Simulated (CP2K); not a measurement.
GaSb3 under changes of volume

One of the cells (25.960 Å³/atom); the others are scaled copies at fixed shape and fractional positions:

```
CELL_PARAMETERS angstrom
5.27586 0.00000 0.00000
2.63793 4.56903 0.00000
2.63793 1.52301 4.30772
ATOMIC_POSITIONS crystal
Sb 0.50000 0.50000 0.50000
Sb 0.75000 0.75000 0.75000
Sb 0.25000 0.25000 0.25000
Ga 0.00000 0.00000 0.00000
```

The cell comes from a database or a generator and needn't be the stable form of this composition.

```yaml
Program: CP2K 2026.2
Functional: PBE
Potentials_or_basis: POTENTIAL_UZH Sb GTH-PBE-q5, Ga GTH-PBE-q13; TZVP-MOLOPT-PBE-GTH basis
Density_cutoff: 6123 eV
k_mesh: 6 × 6 × 6
Occupations: fermi-dirac, width 0.05 eV
Spin: no spin polarisation
```

```csv
volume (Å³/atom),energy over the lowest point (meV/atom),pressure (GPa)
24.402,?,?
24.922,10.76,2.8
25.441,3.84,1.6
25.960,0.35,0.6
26.479,0.00,-0.4
26.998,2.55,-1.3
27.518,7.85,-2.1
```

Problem. What does the run at 24.402 Å³/atom give?

Solution. Energy over the lowest point 21.67 meV/atom; pressure 4.1 GPa.

Worked out: A Birch-Murnaghan fit of order 3 (a polynomial in V^(-2/3)) to the other rows has its minimum at 26.28 Å³/atom with B0 = V·E''(V) = 47 GPa and B' = 2.9. It gives 21.36 meV/atom at 24.402 Å³/atom, against the run's 21.67, and -dE/dV = 3.9 GPa, against 4.1.

Energies are extrapolated to zero smearing.

Caveats: the basis of atomic orbitals isn't converged, which shifts pressures, moduli and gaps; the run breaks the cell's symmetry a little (some runs).

Time and hardware: 7 timed runs behind this (PBE single point; inputs of 4 atoms) took 15 to 21 s of wall time each (median 18 s), on 3 MPI ranks of Arm Neoverse V1. Launch command: `OMP_NUM_THREADS=1 mpirun -n 3 cp2k.psmp -i gasb3_eos.inp -o gasb3_eos.out`. The hosts were shared with other jobs, which can slow a run.
